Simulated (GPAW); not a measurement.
# MoPd (P1) in GPAW: single point with PBE

Aim: the single point of MoPd with PBE.

Program: GPAW 26.7.0. These are calculated values, not measurements. Logs are shortened: lines on timing, memory, paths and dates and some standing lists are left out, and cuts for length are marked. The log counts tension as positive stress, the text compression.

## (1) The cell of the first run

The typed cell holds 2 atoms: a = 4.913 Å, b = 4.913 Å, c = 4.913 Å, α = 32.81°, β = 32.81°, γ = 32.81°.

The cell comes from a database or a generator and needn't be the stable form of this composition.

## (2) Single point, PBE (atoms moved at random, drawn with an rms of 0.05 Å)

Input file run.py:

```python
from ase import Atoms
from ase.dft.bandgap import bandgap
from ase.io import write
from ase.units import GPa
from gpaw import GPAW, PW

atoms = Atoms(['Pd', 'Mo'],
              cell=[[1.3876679665, 0.801170474, 4.6447711807],
                    [-1.3876679665, 0.801170474, 4.6447711807],
                    [0.0, -1.602340948, 4.6447711807]],
              scaled_positions=[[0.473391, 0.519248, 0.502204],
                                [-0.019476, 0.033992, -0.011218]],
              pbc=True)

calc = GPAW(mode=PW(600),
            xc='PBE',
            kpts={'size': (11, 11, 11), 'gamma': True},
            occupations={'name': 'fermi-dirac', 'width': 0.05},
            nbands=28,
            convergence={'density': 1e-05, 'energy': 1e-05},
            maxiter=150,
            txt='gpaw.txt')
atoms.calc = calc
energy = atoms.get_potential_energy()
forces = atoms.get_forces()
stress = atoms.get_stress()
calc.write('gs.gpw')
write('result.traj', atoms)
print(f'Energy: {energy:.6f} eV')
print('Forces (eV/A):')
print(forces.round(4))
print('Stress (GPa):', (stress / GPa).round(3))
print('Fermi level:', round(calc.get_fermi_level(), 4), 'eV')
print(f'Gap: {bandgap(calc)[0]:.4f} eV, direct: {bandgap(calc, direct=True)[0]:.4f} eV')
```

Potentials or basis: GPAW PAW data sets (gpaw-data 1.2.1), pw.

The run is started by

```
OMP_NUM_THREADS=1 python run.py
```

gpaw.txt:

```text
__  _  _
 | _ |_)|_||  |
 |__||  | ||/\| - 26.7.0

Input parameters:
  mode=PW(ecut=600.0),
  convergence={'density': 1e-05, 'energy': 1e-05},
  kpts=MonkhorstPack(size=(11, 11, 11), gamma=True),
  maxiter=150,
  nbands=28,
  occupations=Occupations(name='fermi-dirac', width=0.05),
  xc=XC(name='PBE')

Diagonalizing LCAO Hamiltonian
Converting LCAO to pw mode

       Pd

       Mo

Atoms  # Å, Bohr magnetons
|   | symbol |         x |         y |        z |    initial magnetic moments |
|---|--------|-----------|-----------|----------|-----------------------------|
| 0 |     Pd | -0.063634 | -0.009429 | 6.943204 | ( 0.0000,  0.0000,  0.0000) |
| 1 |     Mo | -0.074196 |  0.029605 | 0.015318 | ( 0.0000,  0.0000,  0.0000) |

Unit cell  # Å
| periodic |         x |         y |        z |  lengths |    angles |
|----------|-----------|-----------|----------|----------|-----------|
|      yes |  1.387668 |  0.801170 | 4.644771 | 4.913389 | 32.810076 |
|      yes | -1.387668 |  0.801170 | 4.644771 | 4.913389 | 32.810076 |
|      yes |  0.000000 | -1.602341 | 4.644771 | 4.913389 | 32.810076 |

Number of symmetries: 1
Symmetry operations  # r_c * U_cc + t_c -> r_c
|   | kind |            matrix            |
|---|------|------------------------------|
| 0 |  E   |  1, 0, 0,  0, 1, 0,  0, 0, 1 |

BZ-sampling:
  Number of BZ points: 1331
  Number of IBZ points: 666

  Monkhorst-Pack size: [11, 11, 11]
  Monkhorst-Pack shift: [0, 0, 0]

K-points  # in reciprocal-cell coordinates
|     |                                coordinates |     weight |
|-----|--------------------------------------------|------------|
|   0 | (  0.00000000,   0.00000000,   0.00000000) | 0.00075131 |
|   1 | (  0.00000000,   0.00000000,   0.09090909) | 0.00150263 |
|   2 | (  0.00000000,   0.00000000,   0.18181818) | 0.00150263 |
|   3 | (  0.00000000,   0.00000000,   0.27272727) | 0.00150263 |
|   4 | (  0.00000000,   0.00000000,   0.36363636) | 0.00150263 |
|   5 | (  0.00000000,   0.00000000,   0.45454545) | 0.00150263 |
|   6 | (  0.00000000,   0.09090909,  -0.45454545) | 0.00150263 |
|   7 | (  0.00000000,   0.09090909,  -0.36363636) | 0.00150263 |
|   8 | (  0.00000000,   0.09090909,  -0.27272727) | 0.00150263 |
|   9 | (  0.00000000,   0.09090909,  -0.18181818) | 0.00150263 |
| ... |                                            |            |
| 665 | (  0.45454545,   0.45454545,   0.45454545) | 0.00150263 |

Plane wave coefficients: 1062
Cutoff: 600.0 eV

Spin-components: 1 (collinear spins)
Bands:           28
Projectors:      12
Spin-degeneracy: 2
Datatype:        complex128

Parallelization:
  kpt:    1
  domain: 1
  band:   1

Density:
  Valence electrons: 30.0
  Components: 1
  Grid points: [28 28 28]
  Charge: 0.0  # |e|

Potential:
  Grid points: [28 28 28]

species:
  Pd:
    name:    Palladium
    Z:       46.0
    valence: 16
    core:    30
    charge:  0.0  # [|e|]
    compensation charges:
      type: gauss
      rc: 0.38  # [Å]
      lmax: 2
    cutoffs:
      filter: 2.38  # [Å]
      core: 2.28  # [Å]
    projectors
    | kind |    occ | energy [eV] | rcut [Å] |
    |------|--------|-------------|----------|
    |   5s |  0.000 |      -3.315 |    1.228 |
    |   4p |  6.000 |     -51.209 |    1.360 |
    |   5p |  0.000 |      -0.314 |    1.360 |
    |   4d | 10.000 |      -4.047 |    1.228 |
    |    s |        |      23.896 |    1.228 |
    |    d |        |      23.165 |    1.228 |

    Using partial waves for Pd as LCAO basis

  Mo:
    name:    Molybdenum
    Z:       42.0
    valence: 14
    core:    28
    charge:  0.0  # [|e|]
    compensation charges:
      type: gauss
      rc: 0.38  # [Å]
      lmax: 2
    cutoffs:
      filter: 2.16  # [Å]
      core: 1.42  # [Å]
    projectors
    | kind |    occ | energy [eV] | rcut [Å] |
    |------|--------|-------------|----------|
    |   4s |  2.000 |     -64.307 |    1.238 |
    |   5s |  1.000 |      -4.084 |    1.238 |
    |   4p |  6.000 |     -38.491 |    1.296 |
    |   5p |  0.000 |      -1.044 |    1.296 |
    |   4d |  5.000 |      -3.754 |    1.296 |
    |    d |        |      23.458 |    1.296 |

    Using partial waves for Mo as LCAO basis

Reference energy: -247361.563350  # eV

eigensolver:
  PPCG
  Converge bands: occupied
  niter=2

density mixing:
  MSR1-Mixer
  Pratt-step length: 0.05
  Maximum mixing coefficient: 0.75
  Old densities: 10
  SVD Regularization: 0.005
  Good broyden scale: 1.0
  Trust region scale: 1.0
  Backstep threshold: 4.0
  History deletion threshold: 6.0
  Fourier metric: weight=20.0, sigma=0.015

occupation numbers:
  Fermi-Dirac:
    width: 0.0500  # eV

poisson solver:
  ecut: 4800.0  # eV

xc functional:
  name: PBE with 2 nearest neighbor stencil

convergence criteria:
- Maximum integral of absolute [dens]ity change: 1e-05 electrons / valence electron
- Maximum [total energy] change in last 3 cyles: 1e-05 eV / valence electron
- Maximum integral of absolute [eigenst]ate change: 4e-08 eV^2 / valence electron
maximum number of iterations: 150

SCF iterations
|iter     | |      energy | eigst |  dens |
|---------|-|-------------|-------|-------|
|iter:   1| |  -19.457199 | +0.34 |       |
|iter:   2| |  -16.719470 | -1.74 | -0.81 |
|iter:   3| |  -15.648397 | -1.93 | -0.99 |
|iter:   4| |  -15.005418 | -1.78 | -1.18 |
|iter:   5| |  -14.946500 | -2.58 | -1.63 |
|iter:   6| |  -14.933958 | -3.48 | -2.00 |
|iter:   7| |  -14.932008 | -3.91 | -2.27 |
|iter:   8| |  -14.931601 | -4.64 | -2.64 |
|iter:   9| |  -14.931606 | -6.15 | -3.59 |
|iter:  10| |  -14.931608c| -6.83 | -4.11 |
|iter:  11| |  -14.931608c| -7.61c| -4.45 |
|iter:  12| |  -14.931608c| -8.08c| -4.95 |
|iter:  13| |  -14.931607c| -8.90c| -5.54c|

Converged in 13 steps
Energy contributions relative to reference atoms: (reference = -247361.563350)

Energy contributions:
  Kinetic:         -20.137364
  Coulomb:           9.377020
  Zero:             -0.387926
  External:          0.000000
  Xc:               -3.771787
  Entropy:          -0.023099
  Spinorbit:         0.000000
  ----------------------------
  Free energy:     -14.943157
  Extrapolated:    -14.931607

dipole moment: (9.410523, -5.722542, 17.449574)  # |e|*Ang

Fermi level: 11.477
Eigenvalues  # (at kpt = [0.000, 0.000, 0.000])
| band index |      eig [eV] | occ [0-2] |
|------------|---------------|-----------|
|          0 |       -49.649 |     2.000 |
|        ... |               |           |
|          8 |         6.018 |     2.000 |
|          9 |         8.287 |     2.000 |
|         10 |         8.288 |     2.000 |
|         11 |         8.931 |     2.000 |
|         12 |         9.148 |     2.000 |
|         13 |         9.150 |     2.000 |
[... 8 lines left out ...]
|         22 |        31.099 |     0.000 |
|         23 |        31.106 |     0.000 |
|        ... |               |           |
|         27 |        36.103 |     0.000 |

No gap
No difference between direct/indirect transitions

Forces  # eV/Ang
|        x |        y |        z |
|----------|----------|----------|
| -0.01490 |  0.05643 |  0.25512 |  # Pd   0
|  0.01490 | -0.05643 | -0.25506 |  # Mo   1

Stress tensor  # eV/Ang^3
|         x |         y |         z |
|-----------|-----------|-----------|
|  0.009512 | -0.000123 |  0.000151 |
| -0.000123 |  0.008292 | -0.001077 |
|  0.000151 | -0.001077 |  0.009409 |

# Writing to gs.gpw (mode='')
```

It took 18 min on 1 thread of Arm Neoverse V1, shared host; peak memory 0.63 GiB.

What came out:

- Free energy: -14.9432 eV
- Pressure: -1.5 GPa
- Largest force: 0.262 eV/Å
- Band gap on the k mesh: none (metal or under the smearing width)

Forces in eV/Å, atoms in the order of the input:
```
Pd  -0.015  0.056  0.255
Mo   0.015 -0.056 -0.255
```

Stress tensor (GPa, compression positive):
```
-1.52  0.02 -0.02
 0.02 -1.33  0.17
-0.02  0.17 -1.51
```

Caveat: the program warned that so skewed a cell can give wrong results.
